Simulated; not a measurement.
# MgSe: a line through an energy map, part 2 of 2

Aim: follow the energy of MgSe (P6_3mc, No. 186; 4 atoms in the cell) along one coordinate, equal normal strain along x, y and z, with the other held at amplitude of mode 4 (57 cm⁻¹) = 0.000 Å.

DFT PBE, scalar-relativistic, plane waves, PAW. Earlier steps stand in the parts before.

## 6. Grid point (0.000 Å, −0.83 %)

input.yaml reads:

```yaml
crystal:
  lattice:
    - [4.2202940383, 0.0, 0.0]
    - [-2.1101470192, 3.6548818486, 0.0]
    - [0.0, 0.0, 6.8078407561]
  atoms:
    - { symbol: Mg, position: [0.6666666667, 0.3333333333, 0.4981001325] }
    - { symbol: Mg, position: [0.3333333333, 0.6666666667, 0.9981001325] }
    - { symbol: Se, position: [0.6666666667, 0.3333333333, 0.8768998675] }
    - { symbol: Se, position: [0.3333333333, 0.6666666667, 0.3768998675] }
basis:
  ecutwfc: 520.0
kpoints:
  mp_grid: { grid: [6, 6, 4] }
hamiltonian:
  xc: pbe
scf:
  occupations: { method: gaussian, width: 0.05 }
output:
  forces: true
  stress: true
  eigenvalues: true
```

Launch:

```console
> dft run input.yaml --threads 1 --pin off --max-ram 2048MiB --backend cpu --events-out ev --progress --plain --runs-dir out
```

Log:

```text
[... 32 lines left out ...]
SCF 1 converged in 6 iterations: F = -14790.795766 eV  dr2 = 1.49e-8
SCF converged after 6 iterations
Free energy (F): -14790.795766 eV
Harris-Foulkes:  -14790.795766 eV  (|F-HF|=1.23e-8)
Internal energy: -14790.795766 eV  (E = F + TS)
E sigma→0 (E₀):  -14790.795766 eV
Fermi energy:    5.578477 eV
--- Per-component energies (eV) ---
  E_band       = -1545.462592
  E_kinetic    = 391.711616
  E_local      = -8827.899209  (includes V_loc(G=0)·N_el)
  E_nonlocal   = -1002.450911
  E_hartree    = 3891.515372
  E_xc         = -268.279405
  E_vxc        = -273.606724  (∫ρ·V_xc dr)
  E_paw        = -4406.481872  (= ΣΔE_a)
  E_vpaw       = 383.747060  (= ΣTr[D̂ρ^β])
  E_aug_tail   = -0.000415  (compensation charges beyond the density's cutoff)
  E_ewald      = -4568.910942
  E_smearing   = -0.000000  (= −TS)
  E_closure    = 0.000000  (closes the sum)
  Σ components = -14790.795766   (vs F -14790.795766, Δ=0.00e0)
--- Forces (eV/Å), atoms counted from 1 ---
  atom   1  Mg     0.00000000    -0.00000000    -0.00477748
  atom   2  Mg     0.00000000     0.00000000    -0.00477748
  atom   3  Se    -0.00000000    -0.00000000     0.00472612
  atom   4  Se     0.00000000     0.00000000     0.00472612
  max |Σ_I F_I| component: 1.03e-4 eV/Å
--- Stress (GPa, compression-positive) ---
        1.230986       0.000000      -0.000000
        0.000000       1.230986       0.000000
       -0.000000       0.000000       1.185699
  P = ⅓ Tr σ = 1.2159 GPa (12.159 kbar)
--- Band table (eV; the first three rows and the last of 21) ---
  k-point 0: bands = ["-70.1978", "-70.1978", "-41.3334", "-41.3334", "-41.3333", "-41.3333", "-41.3329", "-41.3326", "-41.3287", "-41.3287", "-41.3286", "-41.3286", "-36.9550", "-36.9532", "-36.9517", "-36.9517", "-36.9513", "-36.9513", "-7.4394", "-6.8543", "0.9913", "3.7354", "3.7354", "4.1746", "4.1746", "4.2444", "6.9126", "8.1714", "11.0513", "11.0513", "11.6212"]
  k-point 1: bands = ["-70.1978", "-70.1978", "-41.3333", "-41.3333", "-41.3333", "-41.3333", "-41.3329", "-41.3326", "-41.3287", "-41.3287", "-41.3286", "-41.3286", "-36.9548", "-36.9535", "-36.9516", "-36.9516", "-36.9514", "-36.9514", "-7.3630", "-6.9508", "1.3275", "3.4535", "3.7955", "3.7955", "4.1058", "4.1058", "7.6825", "8.3088", "11.0415", "11.0415", "11.2393"]
  k-point 2: bands = ["-70.1978", "-70.1978", "-41.3333", "-41.3333", "-41.3333", "-41.3333", "-41.3327", "-41.3327", "-41.3287", "-41.3287", "-41.3287", "-41.3287", "-36.9541", "-36.9541", "-36.9515", "-36.9515", "-36.9515", "-36.9515", "-7.1668", "-7.1668", "2.2364", "2.2364", "3.9462", "3.9462", "3.9462", "3.9462", "8.4281", "8.4281", "11.2334", "11.2334", "11.2414"]
  k-point 20: bands = ["-70.1978", "-70.1978", "-41.3331", "-41.3331", "-41.3330", "-41.3330", "-41.3327", "-41.3327", "-41.3287", "-41.3287", "-41.3287", "-41.3287", "-36.9542", "-36.9542", "-36.9525", "-36.9525", "-36.9522", "-36.9522", "-6.7372", "-6.7372", "1.3859", "1.3859", "2.2770", "2.2770", "3.6856", "3.6856", "9.2788", "9.2788", "10.2429", "10.2429", "12.0639"]
```

Wall time 7.5 s (1 thread of Arm Neoverse V1, shared host); peak memory 0.35 GiB.

On the map this point reads 10 meV.

## 7. Point (0.000 Å, 0.83 %)

input.yaml, as its differences from that of step 6:

```diff
@@ -2,5 +2,5 @@
   lattice:
-    - [4.2202940383, 0.0, 0.0]
-    - [-2.1101470192, 3.6548818486, 0.0]
-    - [0.0, 0.0, 6.8078407561]
+    - [4.2909372581, 0.0, 0.0]
+    - [-2.145468629, 3.7160606716, 0.0]
+    - [0.0, 0.0, 6.9217967473]
   atoms:
```

Launch:

```console
> dft run input.yaml --threads 1 --pin off --max-ram 2048MiB --backend cpu --events-out ev --progress --plain --runs-dir out
```

Log:

```text
[... 32 lines left out ...]
SCF 1 converged in 6 iterations: F = -14790.797237 eV  dr2 = 2.99e-8
SCF converged after 6 iterations
Free energy (F): -14790.797237 eV
Harris-Foulkes:  -14790.797237 eV  (|F-HF|=9.63e-9)
Internal energy: -14790.797237 eV  (E = F + TS)
E sigma→0 (E₀):  -14790.797237 eV
Fermi energy:    5.015163 eV
--- Per-component energies (eV) ---
  E_band       = -1569.860760
  E_kinetic    = 389.693515
  E_local      = -8952.944775  (includes V_loc(G=0)·N_el)
  E_nonlocal   = -1002.149354
  E_hartree    = 3942.727509
  E_xc         = -267.252099
  E_vxc        = -272.238625  (∫ρ·V_xc dr)
  E_paw        = -4407.180275  (= ΣΔE_a)
  E_vpaw       = 382.310632  (= ΣTr[D̂ρ^β])
  E_aug_tail   = -0.000414  (compensation charges beyond the density's cutoff)
  E_ewald      = -4493.691343
  E_smearing   = -0.000000  (= −TS)
  E_closure    = 0.000000  (closes the sum)
  Σ components = -14790.797237   (vs F -14790.797237, Δ=0.00e0)
--- Forces (eV/Å), atoms counted from 1 ---
  atom   1  Mg    -0.00000000    -0.00000000     0.00011663
  atom   2  Mg     0.00000000     0.00000000     0.00011663
  atom   3  Se    -0.00000000    -0.00000000    -0.00018097
  atom   4  Se     0.00000000     0.00000000    -0.00018097
  max |Σ_I F_I| component: 1.29e-4 eV/Å
--- Stress (GPa, compression-positive) ---
       -1.034179       0.000000      -0.000000
        0.000000      -1.034179      -0.000000
       -0.000000      -0.000000      -1.030888
  P = ⅓ Tr σ = -1.0331 GPa (-10.331 kbar)
--- Band table (eV; the first three rows and the last of 21) ---
  k-point 0: bands = ["-70.7814", "-70.7814", "-41.7882", "-41.7882", "-41.7881", "-41.7881", "-41.7876", "-41.7873", "-41.7841", "-41.7841", "-41.7841", "-41.7841", "-37.5381", "-37.5367", "-37.5350", "-37.5350", "-37.5348", "-37.5348", "-7.7396", "-7.2207", "0.7100", "3.3065", "3.3065", "3.7218", "3.7218", "3.7873", "6.2430", "7.5669", "10.4912", "10.4912", "11.0338"]
  k-point 1: bands = ["-70.7814", "-70.7814", "-41.7882", "-41.7882", "-41.7881", "-41.7881", "-41.7875", "-41.7874", "-41.7841", "-41.7841", "-41.7841", "-41.7841", "-37.5379", "-37.5369", "-37.5350", "-37.5350", "-37.5348", "-37.5348", "-7.6710", "-7.3053", "1.0228", "3.0260", "3.3634", "3.3634", "3.6568", "3.6568", "6.9992", "7.6913", "10.4903", "10.4903", "10.6438"]
  k-point 2: bands = ["-70.7814", "-70.7814", "-41.7881", "-41.7881", "-41.7881", "-41.7881", "-41.7875", "-41.7875", "-41.7841", "-41.7841", "-41.7841", "-41.7841", "-37.5374", "-37.5374", "-37.5349", "-37.5349", "-37.5349", "-37.5349", "-7.4961", "-7.4961", "1.8740", "1.8740", "3.5060", "3.5060", "3.5060", "3.5060", "7.7640", "7.7640", "10.5876", "10.5876", "10.6888"]
  k-point 20: bands = ["-70.7814", "-70.7814", "-41.7880", "-41.7880", "-41.7879", "-41.7879", "-41.7874", "-41.7874", "-41.7841", "-41.7841", "-41.7841", "-41.7841", "-37.5374", "-37.5374", "-37.5356", "-37.5356", "-37.5354", "-37.5354", "-7.1175", "-7.1175", "1.0643", "1.0643", "1.9537", "1.9537", "3.2570", "3.2570", "8.7169", "8.7169", "9.7358", "9.7358", "11.3101"]
```

It took 7.7 s on 1 thread of Arm Neoverse V1, shared host; peak memory 0.36 GiB.

That is 9 meV from the zero.

## 8. Point (0.000 Å, 1.67 %)

input.yaml, as its differences from that of step 7:

```diff
@@ -2,5 +2,5 @@
   lattice:
-    - [4.2909372581, 0.0, 0.0]
-    - [-2.145468629, 3.7160606716, 0.0]
-    - [0.0, 0.0, 6.9217967473]
+    - [4.3266844295, 0.0, 0.0]
+    - [-2.1633422148, 3.7470186301, 0.0]
+    - [0.0, 0.0, 6.9794612249]
   atoms:
```

Launch:

```console
> dft run input.yaml --threads 1 --pin off --max-ram 2048MiB --backend cpu --events-out ev --progress --plain --runs-dir out
```

Log:

```text
[... 33 lines left out ...]
SCF 1 converged in 6 iterations: F = -14790.770780 eV  dr2 = 1.69e-8
SCF converged after 6 iterations
Free energy (F): -14790.770780 eV
Harris-Foulkes:  -14790.770780 eV  (|F-HF|=1.87e-9)
Internal energy: -14790.770780 eV  (E = F + TS)
E sigma→0 (E₀):  -14790.770780 eV
Fermi energy:    4.744440 eV
--- Per-component energies (eV) ---
  E_band       = -1581.688828
  E_kinetic    = 388.734947
  E_local      = -9014.860276  (includes V_loc(G=0)·N_el)
  E_nonlocal   = -1002.007799
  E_hartree    = 3968.187555
  E_xc         = -266.757541
  E_vxc        = -271.579320  (∫ρ·V_xc dr)
  E_paw        = -4407.502895  (= ΣΔE_a)
  E_vpaw       = 381.639267  (= ΣTr[D̂ρ^β])
  E_aug_tail   = -0.000415  (compensation charges beyond the density's cutoff)
  E_ewald      = -4456.564356
  E_smearing   = -0.000000  (= −TS)
  E_closure    = 0.000000  (closes the sum)
  Σ components = -14790.770780   (vs F -14790.770780, Δ=0.00e0)
--- Forces (eV/Å), atoms counted from 1 ---
  atom   1  Mg     0.00000000     0.00000000     0.00233093
  atom   2  Mg     0.00000000     0.00000000     0.00233093
  atom   3  Se    -0.00000000     0.00000000    -0.00236875
  atom   4  Se     0.00000000     0.00000000    -0.00236875
  max |Σ_I F_I| component: 7.56e-5 eV/Å
--- Stress (GPa, compression-positive) ---
       -2.001728       0.000000       0.000000
        0.000000      -2.001728      -0.000000
        0.000000       0.000000      -1.977732
  P = ⅓ Tr σ = -1.9937 GPa (-19.937 kbar)
--- Band table (eV; the first three rows and the last of 21) ---
  k-point 0: bands = ["-71.0670", "-71.0670", "-42.0078", "-42.0078", "-42.0078", "-42.0078", "-42.0072", "-42.0069", "-42.0041", "-42.0041", "-42.0040", "-42.0040", "-37.8234", "-37.8223", "-37.8205", "-37.8205", "-37.8203", "-37.8203", "-7.8855", "-7.3975", "0.5749", "3.1008", "3.1008", "3.5045", "3.5045", "3.5681", "5.9208", "7.2739", "10.2194", "10.2194", "10.7485"]
  k-point 1: bands = ["-71.0670", "-71.0670", "-42.0078", "-42.0078", "-42.0078", "-42.0078", "-42.0071", "-42.0070", "-42.0041", "-42.0041", "-42.0040", "-42.0040", "-37.8233", "-37.8224", "-37.8204", "-37.8204", "-37.8203", "-37.8203", "-7.8207", "-7.4766", "0.8766", "2.8209", "3.1562", "3.1562", "3.4414", "3.4414", "6.6700", "7.3917", "10.2227", "10.2227", "10.3554"]
  k-point 2: bands = ["-71.0670", "-71.0670", "-42.0078", "-42.0078", "-42.0078", "-42.0078", "-42.0071", "-42.0071", "-42.0040", "-42.0040", "-42.0040", "-42.0040", "-37.8229", "-37.8229", "-37.8204", "-37.8204", "-37.8204", "-37.8204", "-7.6557", "-7.6557", "1.7002", "1.7002", "3.2949", "3.2949", "3.2949", "3.2949", "7.4417", "7.4417", "10.2762", "10.2762", "10.4204"]
  k-point 20: bands = ["-71.0670", "-71.0670", "-42.0077", "-42.0077", "-42.0076", "-42.0076", "-42.0070", "-42.0070", "-42.0040", "-42.0040", "-42.0040", "-42.0040", "-37.8228", "-37.8228", "-37.8210", "-37.8210", "-37.8208", "-37.8208", "-7.3007", "-7.3007", "0.9099", "0.9099", "1.7983", "1.7983", "3.0517", "3.0517", "8.4420", "8.4420", "9.4900", "9.4900", "10.9457"]
```

Wall time 6.6 s (1 thread of Arm Neoverse V1, shared host); peak memory 0.37 GiB.

Energy on the map's scale: 35 meV.

## 9. Grid point (0.000 Å, 2.50 %)

input.yaml, as its differences from that of step 8:

```diff
@@ -2,5 +2,5 @@
   lattice:
-    - [4.3266844295, 0.0, 0.0]
-    - [-2.1633422148, 3.7470186301, 0.0]
-    - [0.0, 0.0, 6.9794612249]
+    - [4.3620060394, 0.0, 0.0]
+    - [-2.1810030197, 3.7776080416, 0.0]
+    - [0.0, 0.0, 7.0364392205]
   atoms:
```

Launch:

```console
> dft run input.yaml --threads 1 --pin off --max-ram 2048MiB --backend cpu --events-out ev --progress --plain --runs-dir out
```

Log:

```text
Warning: RAYON_NUM_THREADS=1 ignored (pool sized by the plan → 1); use --threads N
[... 9 set-up lines as earlier in the session ...]
Crystal: 4 atoms, lattice volume = 115.946 Å³
Basis set: ecut = 520 eV, 3093 PW (Γ), exchange–correlation on 72×72×108 points (8 copies of the dense FFT grid, shifted against one another)
Bands: 32, of which v1, the nominal top of the filled ones, is band 26 counted from 1 (25 counted from 0)
[... 1 set-up line as earlier in the session ...]
Space group: P63mc (ITA 186), of the structure as read, at distance tolerance 4.9e-5 Å
k-points: 21 of 144 (time reversal used)
[... 8 set-up lines as earlier in the session ...]
SCF iter   1: F=—  HF=-14790.729739 eV  |F-HF|=—  |Δ(HF+E_count)|=         —  Δρ=6.33e-4  dr2=8.80e-4  ethr=1.77e-3  ⟨swp⟩=6.3  Hψ=2903  notcnv=0
preconditioner: auto → Resta (q_TF=auto, 2.387 Å⁻¹)  ε∞=3.1  [insulator: Δε(μ)=2.244 eV  Ē_g=9.589 eV  σ=0.050 eV  W_gap=1.00  n_scr=22 (ndim 8)  ℏωp=13.8 eV  f_vac=0.145  D(μ)=0.00/eV (n_scr^D=0)  ε∞_Penn≈3.1]
SCF iter   2: F=—  HF=-14790.728537 eV  |F-HF|=—  |Δ(HF+E_count)|=   1.20e-3  Δρ=3.50e-4  dr2=2.74e-4  ethr=1.69e-6  ⟨swp⟩=2.1  Hψ=1287  notcnv=0
SCF iter   3: F=—  HF=-14790.728542 eV  |F-HF|=—  |Δ(HF+E_count)|=   4.89e-6  Δρ=1.33e-4  dr2=1.85e-5  ethr=5.28e-7  ⟨swp⟩=2.0  Hψ=803  notcnv=0
automatic band count: iteration 3 solves 31 bands in place of 32: the levels show a gap, and the empty bands left out lie too high to hold charge; the band table lists the bands solved (type scf.n_extra_bands for more)
SCF iter   4: F=—  HF=-14790.728473 eV  |F-HF|=—  |Δ(HF+E_count)|=   6.94e-5  Δρ=3.96e-5  dr2=2.33e-6  ethr=3.55e-8  ⟨swp⟩=3.0  Hψ=1181  notcnv=0
SCF iter   5: F=—  HF=-14790.728476 eV  |F-HF|=—  |Δ(HF+E_count)|=   3.05e-6  Δρ=1.73e-5  dr2=3.75e-7  ethr=4.47e-9  ⟨swp⟩=2.0  Hψ=1139  notcnv=0
SCF iter   6: F=-14790.728476 eV  HF=-14790.728476 eV  |F-HF|=3.36e-8  |Δ(HF+E_count)|=   1.40e-7  Δρ=3.96e-6  dr2=2.43e-8  ethr=1.92e-10  ⟨swp⟩=7.5  Hψ=2959  notcnv=0
SCF 1 converged in 6 iterations: F = -14790.728476 eV  dr2 = 2.43e-8
SCF converged after 6 iterations
Free energy (F): -14790.728476 eV
Harris-Foulkes:  -14790.728476 eV  (|F-HF|=3.36e-8)
Internal energy: -14790.728476 eV  (E = F + TS)
E sigma→0 (E₀):  -14790.728476 eV
Fermi energy:    4.485997 eV
--- Per-component energies (eV) ---
  E_band       = -1593.049911
  E_kinetic    = 387.825910
  E_local      = -9075.165907  (includes V_loc(G=0)·N_el)
  E_nonlocal   = -1001.873138
  E_hartree    = 3993.050189
  E_xc         = -266.284261
  E_vxc        = -270.948005  (∫ρ·V_xc dr)
  E_paw        = -4407.803797  (= ΣΔE_a)
  E_vpaw       = 381.007369  (= ΣTr[D̂ρ^β])
  E_aug_tail   = -0.000417  (compensation charges beyond the density's cutoff)
  E_ewald      = -4420.477055
  E_smearing   = -0.000000  (= −TS)
  E_closure    = 0.000000  (closes the sum)
  Σ components = -14790.728476   (vs F -14790.728476, Δ=0.00e0)
--- Forces (eV/Å), atoms counted from 1 ---
  atom   1  Mg    -0.00000000     0.00000000     0.00429019
  atom   2  Mg     0.00000000    -0.00000000     0.00429019
  atom   3  Se     0.00000000     0.00000000    -0.00437054
  atom   4  Se     0.00000000    -0.00000000    -0.00437054
  max |Σ_I F_I| component: 1.61e-4 eV/Å
--- Stress (GPa, compression-positive) ---
       -2.853765       0.000000       0.000000
        0.000000      -2.853765      -0.000000
       -0.000000      -0.000000      -2.811551
  P = ⅓ Tr σ = -2.8397 GPa (-28.397 kbar)
--- Band table (eV; the first three rows and the last of 21) ---
  k-point 0: bands = ["-71.3431", "-71.3431", "-42.2182", "-42.2182", "-42.2182", "-42.2182", "-42.2175", "-42.2173", "-42.2147", "-42.2147", "-42.2147", "-42.2147", "-38.0993", "-38.0983", "-38.0964", "-38.0964", "-38.0963", "-38.0963", "-8.0260", "-7.5668", "0.4460", "2.9048", "2.9048", "3.2973", "3.2973", "3.3590", "5.6130", "6.9925", "9.9582", "9.9582", "10.4741"]
  k-point 1: bands = ["-71.3431", "-71.3431", "-42.2182", "-42.2182", "-42.2182", "-42.2182", "-42.2175", "-42.2174", "-42.2147", "-42.2147", "-42.2147", "-42.2147", "-38.0992", "-38.0985", "-38.0964", "-38.0964", "-38.0963", "-38.0963", "-7.9647", "-7.6408", "0.7372", "2.6253", "2.9587", "2.9587", "3.2359", "3.2359", "6.3550", "7.1037", "9.9653", "9.9653", "10.0786"]
  k-point 2: bands = ["-71.3431", "-71.3431", "-42.2182", "-42.2182", "-42.2182", "-42.2182", "-42.2174", "-42.2174", "-42.2147", "-42.2147", "-42.2147", "-42.2147", "-38.0988", "-38.0988", "-38.0963", "-38.0963", "-38.0963", "-38.0963", "-7.8090", "-7.8090", "1.5345", "1.5345", "3.0936", "3.0936", "3.0936", "3.0936", "7.1320", "7.1320", "9.9784", "9.9784", "10.1622"]
  k-point 20: bands = ["-71.3431", "-71.3431", "-42.2181", "-42.2181", "-42.2180", "-42.2180", "-42.2174", "-42.2174", "-42.2147", "-42.2147", "-42.2147", "-42.2147", "-38.0988", "-38.0988", "-38.0969", "-38.0969", "-38.0967", "-38.0967", "-7.4759", "-7.4759", "0.7628", "0.7628", "1.6498", "1.6498", "2.8560", "2.8560", "8.1762", "8.1762", "9.2540", "9.2540", "10.5967"]
```

Wall time 6.5 s (1 thread of Arm Neoverse V1, shared host); peak memory 0.37 GiB.

That is 77 meV from the zero.

## 10. What came out

What follows sums up all 2 parts.

```
equal normal strain along x, y and z (%)  step  energy (meV)  slope (meV per %)  pressure (GPa)  band gap on the k-mesh (eV)  largest force on an atom (eV/Å)
                                   −2.50     3            94                −77             4.0                         2.90                            0.011
                                   −1.67     4            41                −50             2.6                         2.78                            0.008
                                   −0.83     6            10                −24             1.2                         2.67                            0.005
                                    0.00     –             0                 −1             0.0                         2.56                            0.002
                                    0.83     7             9                 21            −1.0                         2.46                            0.000
                                    1.67     8            35                 42            −2.0                         2.35                            0.002
                                    2.50     9            77                 60            −2.8                         2.25                            0.004
```

Energies count from the relaxed high-symmetry cell. Rows without a step come from runs not printed here or follow by symmetry. Slopes come from the forces (and the stress, where the cell changes), not from differences of energies.

```tsv
run	outcome
step 5, run with mp_grid.grid [3, 3, 2], xc rpbe, dispersion d4 (against step 4)	converged; the pressure goes from 2.6 to 0.9 GPa; the gap on the mesh goes from 2.78 to 2.99 eV
```

Along the line the energy is lowest at 0.00 %, 0 meV from the zero. A fit to energies and slopes at the lowest point and its two neighbours puts the minimum at 0.021 %, with a curvature of about 27 meV per %². The highest point computed, at −2.50 %, lies 94 meV above the lowest. This is one cut through a surface in two coordinates; it holds the lowest point sampled, which need not be a minimum.

The gaps are Kohn-Sham values of a semilocal functional, not quasiparticle or optical gaps. Such gaps usually fall short of the measured ones.
